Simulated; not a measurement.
**CaHg(100) (Pm-3m bulk, slab 8 Å thick): relaxation and tunnelling images**

Aim: relax CaHg(100) (Pm-3m bulk, slab 8 Å thick), then simulate its STM images at several biases.

Method: DFT PBE, scalar-relativistic, plane waves, PAW.

## 1. Starting point

Symmetry: P4/mmm, No. 123, tetragonal system. The conventional cell has a = 3.755 Å, b = 3.755 Å, c = 25.509 Å, α = 90.00°, β = 90.00°, γ = 90.00°. Ca (site symmetry 4mm) has 4 Hg at 3.25 Å as nearest neighbours. Hg (site symmetry 4mm) has 8 Ca at 3.25 Å as nearest neighbours. Around Ca (site symmetry 4/mmm) lie 8 Hg at 3.25 Å.

Structure file:

```
CELL_PARAMETERS angstrom
3.75465 0.00000 0.00000
0.00000 3.75465 0.00000
0.00000 0.00000 25.50931
ATOMIC_POSITIONS crystal
Ca 0.00000 0.00000 0.35281
Hg 0.50000 0.50000 0.42641
Ca 0.00000 0.00000 0.50000
Hg 0.50000 0.50000 0.57359
Ca 0.00000 0.00000 0.64719
```

Slab cut from the bulk at the bulk's listed lattice constants, lower half held.

## 2. Relaxing the atoms

Input file input.yaml:

```yaml
crystal:
  lattice:
    - [3.75465468, 0.0, 0.0]
    - [0.0, 3.75465468, 0.0]
    - [0.0, 0.0, 25.5093095753]
  atoms:
    - { symbol: Ca, position: [0.0, 0.0, 0.3528123712] }
    - { symbol: Hg, position: [0.5, 0.5, 0.4264061906] }
    - { symbol: Ca, position: [0.0, 0.0, 0.5] }
    - { symbol: Hg, position: [0.5, 0.5, 0.5735938094] }
    - { symbol: Ca, position: [0.0, 0.0, 0.6471876288] }
basis:
  ecutwfc: 420.0
  fft_grid_basis: typed
kpoints:
  mp_grid: { grid: [7, 7, 1] }
hamiltonian:
  xc: pbe
  pseudopotentials: { kind: paw }
scf:
  occupations: { method: gaussian, width: 0.1 }
output:
  forces: true
  eigenvalues: true
efield:
  axis: 3
  dipole_correction: true
  ramp_width: 0.04
relax:
  adjacent_minimum: "off"
  f_tol: 0.04
  max_steps: 40
  constraints: [{ sites: [0, 1] }]
```

Command:

```
> dft run input.yaml --threads 1 --pin off --max-ram 2211MiB --backend cpu --events-out ev --progress --plain --runs-dir out
```

The program printed:

```text
Warning: RAYON_NUM_THREADS=1 ignored (pool sized by the plan → 1); use --threads N
Engine: dft, aarch64-unknown-linux-gnu
Pseudopotentials: kind: paw
Pseudopotential: Ca, paw, valence charge 10, recommended cutoff 420 eV (normal), Ca.paw
Pseudopotential: Hg, paw, valence charge 20, recommended cutoff 420 eV (normal), Hg.paw
Functional definition: PBE
  parameter kappa = 0.804
  parameter beta = 0.06672455060314922
  exchange = pbe_x(kappa = kappa, mu = beta*pi^2/3)
  correlation = pbe_c(beta = beta)
Crystal: 5 atoms, lattice volume = 359.616 Å³
Basis set: ecut = 420 eV, 6973 PW (Γ), exchange–correlation on 54×54×360 points (8 copies of the dense FFT grid, shifted against one another)
Bands: 42, of which v1, the nominal top of the filled ones, is band 35 counted from 1 (34 counted from 0)
Symmetry: 8 space group operations
k-points: 10 of 49
Non-local potential: Ca, projectors of the file, l = 0: 3, l = 1: 2, l = 2: 2
Non-local potential: Hg, projectors of the file, l = 0: 3, l = 1: 2, l = 2: 2, l = 3: 1
PAW form: soft (Blöchl's): semilocal exchange-correlation on the pseudo side does not see the compensation charge
PAW one-centre angular grid: Ca, 110 points (default); XC on 64 Gauss nodes
PAW one-centre angular grid: Hg, 590 points (default); XC on 64 Gauss nodes
Initial density: superposition of atomic densities (neutral atoms: chi_scale 0, normalization atom), corrected by the library's trained network
Initial wavefunctions: pseudopotential atomic-orbital guess
Functional: x = pbe(κ = 0.804, μ = 0.2195149727645171), c = pbe(β = 0.06672455060314922)
SCF iter   1: F=—  HF=-33079.112404 eV  |F-HF|=—  |Δ(HF+E_count)|=         —  Δρ=2.51e-3  dr2=7.23e-1  ethr=1.77e-3  p=0.000 e·Å  D=3.93e-14 V/Å  ΔV_dip=-0.00 eV  dr2_dipole=8.40e-9  V_vac-E_F(+/−)=2.63/2.63 eV  ⟨swp⟩=13.4  Hψ=2286  notcnv=0
efield: sawtooth ramp at fractional position 0.9800 (placed from the atoms, in the widest stretch of the axis that holds none; the zero of the levels goes with the place), width 0.0400; the density the first Hamiltonian is built on has a dipole p = 0.000 e·Å; the dipole correction subtracts the counter field D = 3.93e-14 V/Å, which shifts the + side's vacuum level by -0.00 eV against the − side's; the planar-averaged density in the ramp window peaks in size at 8.9e-7 e/Å³
preconditioner: auto → LDOS  [insulator: Δε(μ)=0.137 eV  Ē_g=6.853 eV  σ=0.100 eV  W_gap=0.66  n_scr=52 (ndim 8)  ℏωp=10.7 eV  f_vac=0.545  D(μ)=1.71/eV (n_scr^D=6)  ε∞_Penn≈3.4  β→1.0]
SCF iter   2: F=—  HF=-33079.129520 eV  |F-HF|=—  |Δ(HF+E_count)|=   1.71e-2  Δρ=3.47e-3  dr2=9.55e-1  ethr=1.03e-3  p=0.000 e·Å  D=1.18e-6 V/Å  ΔV_dip=-0.00 eV  dr2_dipole=2.32e-7  V_vac-E_F(+/−)=3.03/3.03 eV  ⟨swp⟩=3.2  Hψ=623  notcnv=0  defer=14
SCF iter   3: F=—  HF=-33079.066257 eV  |F-HF|=—  |Δ(HF+E_count)|=   6.33e-2  Δρ=1.02e-3  dr2=7.20e-2  ethr=1.03e-3  p=0.000 e·Å  D=1.03e-6 V/Å  ΔV_dip=-0.00 eV  dr2_dipole=1.51e-8  V_vac-E_F(+/−)=2.91/2.91 eV  ⟨swp⟩=2.3  Hψ=461  notcnv=0  defer=14
SCF iter   4: F=—  HF=-33079.061583 eV  |F-HF|=—  |Δ(HF+E_count)|=   4.67e-3  Δρ=1.55e-4  dr2=1.57e-4  ethr=1.03e-4  p=-0.000 e·Å  D=-1.44e-7 V/Å  ΔV_dip=0.00 eV  dr2_dipole=4.21e-10  V_vac-E_F(+/−)=2.91/2.91 eV  ⟨swp⟩=1.8  Hψ=500  notcnv=0  defer=12
SCF iter   5: F=—  HF=-33079.061305 eV  |F-HF|=—  |Δ(HF+E_count)|=   2.78e-4  Δρ=7.16e-5  dr2=6.35e-5  ethr=2.24e-7  p=0.000 e·Å  D=4.06e-7 V/Å  ΔV_dip=-0.00 eV  dr2_dipole=7.75e-11  V_vac-E_F(+/−)=2.92/2.92 eV  ⟨swp⟩=2.9  Hψ=747  notcnv=0  defer=11
SCF iter   6: F=-33079.061301 eV  HF=-33079.061303 eV  |F-HF|=2.37e-6  |Δ(HF+E_count)|=   2.00e-6  Δρ=3.52e-5  dr2=7.50e-6  ethr=5.71e-8  p=0.000 e·Å  D=9.01e-8 V/Å  ΔV_dip=-0.00 eV  dr2_dipole=3.96e-11  V_vac-E_F(+/−)=2.92/2.92 eV  ⟨swp⟩=14.2  Hψ=1976  notcnv=0
SCF 1 converged in 6 iterations: F = -33079.061301 eV  dr2 = 7.50e-6
relax step   1: F+E_penalty+E_count = -33079.06130051 eV  Δ(F+E_penalty+E_count) = +0.000e0 eV  max|allowed force component| = 2.250e-1 eV/Å  Δτ_max = 0.0000 Å  (6 SCF iters, dr2 threshold 4.00e-5 eV, accepted)
Initial density: handed on by an earlier stage of this run
Initial wavefunctions: those handed on with the density
iter 1 solved again at ethr=2.83e-5 eV; its pass at ethr=3.10e-3 eV (dr2=1.98e-2 eV) is discarded
SCF iter   1: F=—  HF=-33079.075160 eV  |F-HF|=—  |Δ(HF+E_count)|=         —  Δρ=1.33e-3  dr2=3.06e-2  ethr=2.83e-5  p=0.000 e·Å  D=1.29e-6 V/Å  ΔV_dip=-0.00 eV  dr2_dipole=9.22e-3  V_vac-E_F(+/−)=2.92/2.92 eV  ⟨swp⟩=2.1  Hψ=1382  notcnv=0  defer=9
efield: sawtooth ramp at fractional position 0.9800 (handed on by an earlier solve), width 0.0400; the density the first Hamiltonian is built on has a dipole p = 0.000 e·Å; the dipole correction subtracts the counter field D = 1.29e-6 V/Å, which shifts the + side's vacuum level by -0.00 eV against the − side's; the planar-averaged density in the ramp window peaks in size at 5.5e-6 e/Å³
eigensolver tolerance schedule calibrated: the retry pair's looser diagonalisation under-reported the residual by θ = 0.35 (0.17/decade); ethr = c·dr2/N_el runs at the constant in force after the calibration composes with the one it found (an armed cap, an earlier calibration), c = 3.3e-2
preconditioner: auto → LDOS  [metal: Δε(μ)=0.104 eV  Ē_g=7.020 eV  σ=0.100 eV  W_gap=0.47  n_scr=52 (ndim 8)  ℏωp=10.7 eV  f_vac=0.540  D(μ)=2.94/eV (n_scr^D=8)  β→1.0]
SCF iter   2: F=—  HF=-33079.073902 eV  |F-HF|=—  |Δ(HF+E_count)|=   1.26e-3  Δρ=8.07e-4  dr2=8.27e-3  ethr=1.46e-5  p=0.000 e·Å  D=1.91e-4 V/Å  ΔV_dip=-0.00 eV  dr2_dipole=1.63e-3  V_vac-E_F(+/−)=2.92/2.92 eV  ⟨swp⟩=2.0  Hψ=738  notcnv=0  defer=10
SCF iter   3: F=—  HF=-33079.072303 eV  |F-HF|=—  |Δ(HF+E_count)|=   1.60e-3  Δρ=1.98e-4  dr2=2.39e-4  ethr=3.94e-6  p=0.000 e·Å  D=1.91e-4 V/Å  ΔV_dip=-0.00 eV  dr2_dipole=1.71e-5  V_vac-E_F(+/−)=2.92/2.92 eV  ⟨swp⟩=2.0  Hψ=748  notcnv=0  defer=9
SCF iter   4: F=—  HF=-33079.072264 eV  |F-HF|=—  |Δ(HF+E_count)|=   3.91e-5  Δρ=5.02e-5  dr2=2.34e-5  ethr=1.14e-7  p=0.001 e·Å  D=2.85e-4 V/Å  ΔV_dip=-0.01 eV  dr2_dipole=3.55e-7  V_vac-E_F(+/−)=2.91/2.92 eV  ⟨swp⟩=2.1  Hψ=746  notcnv=0  defer=10
iter 5 did not close the SCF: its close was put off until two iterations running show no level that it waits for move by more than its bar (scf_convergence_deferred on its scf_iter line)
SCF iter   5: F=-33079.072262 eV  HF=-33079.072264 eV  |F-HF|=2.09e-6  |Δ(HF+E_count)|=   1.19e-7  Δρ=1.46e-5  dr2=2.42e-6  ethr=1.51e-9  p=0.001 e·Å  D=3.72e-4 V/Å  ΔV_dip=-0.01 eV  dr2_dipole=8.04e-7  V_vac-E_F(+/−)=2.91/2.92 eV  ⟨swp⟩=13.6  Hψ=1980  notcnv=0
SCF iter   6: F=-33079.072264 eV  HF=-33079.072264 eV  |F-HF|=6.39e-7  |Δ(HF+E_count)|=   2.35e-7  Δρ=8.94e-6  dr2=6.01e-7  ethr=1.16e-9  p=0.001 e·Å  D=4.26e-4 V/Å  ΔV_dip=-0.01 eV  dr2_dipole=2.29e-7  V_vac-E_F(+/−)=2.91/2.92 eV  ⟨swp⟩=3.5  Hψ=1653  notcnv=0
SCF 2 converged in 6 iterations: F = -33079.072264 eV  dr2 = 6.01e-7
relax step   2: F+E_penalty+E_count = -33079.07226386 eV  Δ(F+E_penalty+E_count) = -1.096e-2 eV  max|allowed force component| = 7.585e-2 eV/Å  Δτ_max = 0.0771 Å  (6 SCF iters, dr2 threshold 3.16e-6 eV, accepted)
SCF iter   1: F=—  HF=-33079.074446 eV  |F-HF|=—  |Δ(HF+E_count)|=         —  Δρ=6.66e-4  dr2=4.57e-3  ethr=1.17e-4  p=0.001 e·Å  D=4.27e-4 V/Å  ΔV_dip=-0.01 eV  dr2_dipole=4.14e-4  V_vac-E_F(+/−)=2.91/2.92 eV  ⟨swp⟩=3.0  Hψ=764  notcnv=0  defer=12
efield: sawtooth ramp at fractional position 0.9800 (handed on by an earlier solve), width 0.0400; the density the first Hamiltonian is built on has a dipole p = 0.001 e·Å; the dipole correction subtracts the counter field D = 4.27e-4 V/Å, which shifts the + side's vacuum level by -0.01 eV against the − side's; the planar-averaged density in the ramp window peaks in size at 6.5e-6 e/Å³
preconditioner: auto → LDOS  [metal: Δε(μ)=0.103 eV  Ē_g=7.029 eV  σ=0.100 eV  W_gap=0.47  n_scr=52 (ndim 8)  ℏωp=10.7 eV  f_vac=0.540  D(μ)=3.01/eV (n_scr^D=8)  β→1.0]
SCF iter   2: F=—  HF=-33079.074228 eV  |F-HF|=—  |Δ(HF+E_count)|=   2.18e-4  Δρ=3.69e-4  dr2=2.79e-3  ethr=6.52e-6  p=0.001 e·Å  D=4.22e-4 V/Å  ΔV_dip=-0.01 eV  dr2_dipole=7.86e-4  V_vac-E_F(+/−)=2.91/2.92 eV  ⟨swp⟩=2.0  Hψ=811  notcnv=0  defer=12
SCF iter   3: F=—  HF=-33079.073961 eV  |F-HF|=—  |Δ(HF+E_count)|=   2.67e-4  Δρ=9.78e-5  dr2=1.09e-4  ethr=3.99e-6  p=0.001 e·Å  D=4.73e-4 V/Å  ΔV_dip=-0.01 eV  dr2_dipole=8.91e-7  V_vac-E_F(+/−)=2.91/2.92 eV  ⟨swp⟩=2.0  Hψ=548  notcnv=0  defer=12
SCF iter   4: F=—  HF=-33079.073952 eV  |F-HF|=—  |Δ(HF+E_count)|=   8.39e-6  Δρ=6.08e-5  dr2=2.91e-5  ethr=1.56e-7  p=0.001 e·Å  D=5.54e-4 V/Å  ΔV_dip=-0.01 eV  dr2_dipole=1.13e-7  V_vac-E_F(+/−)=2.90/2.92 eV  ⟨swp⟩=2.0  Hψ=741  notcnv=0  defer=12
SCF iter   5: F=—  HF=-33079.073585 eV  |F-HF|=—  |Δ(HF+E_count)|=   3.67e-4  Δρ=1.22e-5  dr2=2.12e-6  ethr=4.16e-8  p=0.001 e·Å  D=5.97e-4 V/Å  ΔV_dip=-0.02 eV  dr2_dipole=1.05e-7  V_vac-E_F(+/−)=2.90/2.92 eV  ⟨swp⟩=2.0  Hψ=625  notcnv=0  defer=12
SCF iter   6: F=—  HF=-33079.073585 eV  |F-HF|=—  |Δ(HF+E_count)|=   1.62e-7  Δρ=1.03e-5  dr2=5.46e-7  ethr=3.03e-9  p=0.001 e·Å  D=6.62e-4 V/Å  ΔV_dip=-0.02 eV  dr2_dipole=5.72e-8  V_vac-E_F(+/−)=2.90/2.92 eV  ⟨swp⟩=2.0  Hψ=562  notcnv=0  defer=12
SCF iter   7: F=-33079.073585 eV  HF=-33079.073585 eV  |F-HF|=1.57e-8  |Δ(HF+E_count)|=   1.15e-7  Δρ=1.46e-6  dr2=4.84e-8  ethr=1.43e-10  p=0.001 e·Å  D=6.88e-4 V/Å  ΔV_dip=-0.02 eV  dr2_dipole=2.04e-8  V_vac-E_F(+/−)=2.90/2.92 eV  ⟨swp⟩=11.5  Hψ=2254  notcnv=0
SCF 3 converged in 7 iterations: F = -33079.073585 eV  dr2 = 4.84e-8
relax step   3: F+E_penalty+E_count = -33079.07358495 eV  Δ(F+E_penalty+E_count) = -1.321e-3 eV  max|allowed force component| = 3.006e-3 eV/Å  Δτ_max = 0.0405 Å  (7 SCF iters, accepted)
SCF converged after 7 iterations
Free energy (F): -33079.073585 eV
Harris-Foulkes:  -33079.073585 eV  (|F-HF|=1.57e-8)
Internal energy: -33079.058767 eV  (E = F + TS)
E sigma→0 (E₀):  -33079.066176 eV
Entropy (-TS):   -0.014818 eV (-2.964 meV/atom)
Fermi energy:    2.300381 eV
Dipole field:    D = 0.000831 V/Å  (p = 0.001651 e·Å, saw-weighted, corrected)
Work function:   Φ+ = 2.8953 eV   Φ− = 2.9165 eV
Levels:          The Fermi level and band energies are counted from a zero that moves with the ramp; work functions are not
--- Per-component energies (eV) ---
  E_band       = -1906.092257
  E_kinetic    = 2038.708042
  E_local      = -66027.820281  (includes V_loc(G=0)·N_el)
  E_nonlocal   = 330.755551
  E_hartree    = 31932.302124
  E_xc         = -852.708974
  E_vxc        = -1038.339718  (∫ρ·V_xc dr)
  E_paw        = -22461.421909  (= ΣΔE_a)
  E_vpaw       = -1073.956794  (= ΣTr[D̂ρ^β])
  E_aug_tail   = 0.001829  (compensation charges beyond the density's cutoff)
  E_efield     = 0.000001  (sawtooth field / dipole correction)
  E_vefield    = -0.002358  (∫n·V_field dr)
  E_ewald      = 21961.124850
  E_smearing   = -0.014818  (= −TS)
  E_closure    = 0.000000  (closes the sum)
  Σ components = -33079.073585   (vs F -33079.073585, Δ=0.00e0)
--- Forces (eV/Å), atoms counted from 1 ---
  atom   1  Ca     0.00000000     0.00000000     0.16563897
  atom   2  Hg     0.00000000     0.00000000    -0.16781381
  atom   3  Ca     0.00000000     0.00000000     0.00300613
  atom   4  Hg    -0.00000000     0.00000000    -0.00245789
  atom   5  Ca    -0.00000000     0.00000000     0.00165086
  max |Σ_I F_I| component: 2.43e-5 eV/Å
--- Band table (eV; the first three rows and the last of 10) ---
  k-point 0: bands = ["-113.1448", "-113.1201", "-61.5589", "-61.5589", "-61.5464", "-61.5342", "-61.5342", "-61.5238", "-40.0035", "-39.9094", "-39.2543", "-21.0575", "-20.9749", "-20.9203", "-20.9203", "-20.8314", "-20.8314", "-20.3020", "-20.2080", "-20.2080", "-5.3058", "-5.2573", "-5.2274", "-5.1182", "-4.9117", "-4.9117", "-4.8585", "-4.8585", "-4.8380", "-4.8007", "-4.7163", "-3.7767", "-0.5526", "0.7337", "2.2111", "2.9874", "3.4137", "3.4746", "3.6297", "3.9031", "4.4704", "4.4704"]
  k-point 1: bands = ["-113.1448", "-113.1201", "-61.5593", "-61.5589", "-61.5464", "-61.5345", "-61.5341", "-61.5238", "-40.0020", "-39.9079", "-39.2528", "-21.0550", "-20.9723", "-20.9417", "-20.9185", "-20.8532", "-20.8295", "-20.2991", "-20.2311", "-20.2060", "-5.2690", "-5.2216", "-5.1448", "-5.0338", "-4.9797", "-4.9176", "-4.9026", "-4.8744", "-4.8550", "-4.8352", "-4.5057", "-3.6105", "-0.2505", "0.9121", "2.3160", "3.1049", "3.3156", "3.3863", "3.6099", "3.8260", "4.1585", "4.6181"]
  k-point 2: bands = ["-113.1448", "-113.1201", "-61.5601", "-61.5589", "-61.5463", "-61.5353", "-61.5341", "-61.5237", "-39.9987", "-39.9046", "-39.2493", "-21.0495", "-20.9895", "-20.9665", "-20.9144", "-20.9019", "-20.8254", "-20.2928", "-20.2824", "-20.2015", "-5.2274", "-5.1897", "-5.1118", "-4.9942", "-4.9912", "-4.9492", "-4.9322", "-4.9103", "-4.8518", "-4.8207", "-3.8102", "-3.0858", "0.5615", "1.3253", "1.6650", "2.4718", "2.8248", "3.4476", "3.6171", "3.9175", "3.9983", "4.6315"]
  k-point 9: bands = ["-113.1447", "-113.1200", "-61.5606", "-61.5606", "-61.5461", "-61.5358", "-61.5358", "-61.5236", "-39.9888", "-39.8946", "-39.2390", "-21.0348", "-21.0144", "-21.0139", "-20.9516", "-20.9271", "-20.9266", "-20.3079", "-20.3073", "-20.2760", "-5.2740", "-5.2066", "-5.1184", "-5.1097", "-5.0481", "-5.0470", "-4.9495", "-4.6867", "-4.5903", "-4.5645", "-1.6890", "-1.0659", "1.5677", "1.6110", "1.6869", "1.7031", "1.7769", "3.6185", "3.8210", "4.1935", "4.3098", "4.3155"]
--- Relaxed structure (3 steps of the walk, 3 accepted, 0 SCFs on fresh bases) ---
  F+E_penalty+E_count = -33079.07358495 eV   max|allowed force component| = 3.006e-3 eV/Å
  atoms:
    - { symbol: Ca, position: [0.0, 0.0, 0.3528123712] }
    - { symbol: Hg, position: [0.5, 0.5, 0.4264061906] }
    - { symbol: Ca, position: [-5.129446270108749e-35, 0.0, 0.5014279691403359] }
    - { symbol: Hg, position: [0.5, 0.5, 0.5782016417672434] }
    - { symbol: Ca, position: [-1.5388338810326246e-34, 0.0, 0.6476746362986154] }
```

It took 83 s on 1 thread of Arm Neoverse N1, shared host; peak memory 0.49 GiB.

Relaxation path:

| step | E - E(step 1) (eV/cell) | largest force component (eV/Å) |
| --- | --- | --- |
| 1 | 0.0000 | 0.2250 |
| 2 | -0.0110 | 0.0759 |
| 3 | -0.0123 | 0.0030 |

Step 1 is the start.

A dipole layer in the vacuum cancels the field that periodic copies would set up if the slab's two faces differ.

Atoms 1, 2, counted from 1, stay fixed.

From the log: work function 2.90 eV (top face), 2.92 eV (bottom face).

[end of part 1 of 2]
